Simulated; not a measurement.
# Ionisation of Ba⁺: one atom, several choices of exchange strength α

How much does the choice of exchange strength α matter for taking an electron from Ba⁺? Both Ba⁺ ([Xe] 6s1) and Ba²⁺ ([Xe]) are run for each choice.

The numbers are computed with a radial shooting solver on a logarithmic mesh, Libxc functionals (scalar-relativistic Kohn-Sham, spin-polarised, spherical densities, point nucleus; open shells are filled with parallel spins first), except any that are marked as measured or tabulated.

**1. What is computed**

- element: barium (Z = 56)
- charge: +1
- electrons: 55
- configuration: [Xe] 6s1
- ion: Ba²⁺, [Xe]
- choices: α = 0.666; α = 0.667; α = 0.826; α = 1.034

The outer shells:

Ba⁺
```
[Xe] core
6s [↑ ]
```

Ba²⁺
```
[Kr] core
4d [↑↓][↑↓][↑↓][↑↓][↑↓]
5s [↑↓]
5p [↑↓][↑↓][↑↓]
```

**2. α = 0.666: Ba⁺**

The run's settings:

```text
Z 56
configuration [Xe] 6s1
relativity scalar-relativistic
functional xalpha 0.666
spin polarised
nucleus point
c 137.035999084
```

**3. α = 0.666: Ba²⁺**

Changes since step 2:

```diff
@@ -1,3 +1,3 @@
 Z 56
-configuration [Xe] 6s1
+configuration [Xe]
 relativity scalar-relativistic
```

**4. α = 0.667: Ba⁺**

The run's settings:

```text
Z 56
configuration [Xe] 6s1
relativity scalar-relativistic
functional xalpha 0.667
spin polarised
nucleus point
c 137.035999084
```

**5. α = 0.667: Ba²⁺**

Changes since step 4:

```diff
@@ -1,3 +1,3 @@
 Z 56
-configuration [Xe] 6s1
+configuration [Xe]
 relativity scalar-relativistic
```

**6. α = 0.826: Ba⁺**

The run's settings:

```text
Z 56
configuration [Xe] 6s1
relativity scalar-relativistic
functional xalpha 0.826
spin polarised
nucleus point
c 137.035999084
```

**7. α = 0.826: Ba²⁺**

Changes since step 6:

```diff
@@ -1,3 +1,3 @@
 Z 56
-configuration [Xe] 6s1
+configuration [Xe]
 relativity scalar-relativistic
```

**8. α = 1.034: Ba⁺**

The run's settings:

```text
Z 56
configuration [Xe] 6s1
relativity scalar-relativistic
functional xalpha 1.034
spin polarised
nucleus point
c 137.035999084
```

**9. α = 1.034: Ba²⁺**

Changes since step 8:

```diff
@@ -1,3 +1,3 @@
 Z 56
-configuration [Xe] 6s1
+configuration [Xe]
 relativity scalar-relativistic
```

What does the calculation give? Wanted: for each run, exchange strength α; E(Ba⁺); Δ-SCF; −ε(HOMO); <r> HOMO; error.

The runs gave:

| exchange strength α | E(Ba⁺) (hartree) | Δ-SCF (eV) | −ε(HOMO) (eV) | <r> HOMO (bohr) | error (eV) |
| --- | --- | --- | --- | --- | --- |
| α = 0.666 | -8123.5814 | 9.679 | 7.477 | 4.363 | -0.32 |
| α = 0.667 | -8123.8607 | 9.685 | 7.483 | 4.362 | -0.32 |
| α = 0.826 | -8168.3754 | 10.560 | 8.411 | 4.182 | +0.56 |
| α = 1.034 | -8226.9485 | 11.759 | 9.699 | 3.973 | +1.76 |

**Reading.** The NIST Atomic Spectra Database lists 10.004 eV (measured). Nearest is α = 0.667 (-0.32 eV off), farthest α = 1.034 (+1.76 eV). The ionisation energies span 2.08 eV, the total energies of Ba⁺ 2813 eV: most of the change in the total cancels in the difference. α = 2/3 is LDA exchange; there is no correlation term. The tabulated value is met near α = 0.73.

**Sources of the measured values.**

NIST Atomic Spectra Database reports: ionisation energy of Ba⁺ 10.0038 eV.

Cost: 8 timed runs behind this took 0.21 to 0.24 s of wall time each (median 0.23 s), on one thread (processor not recorded).
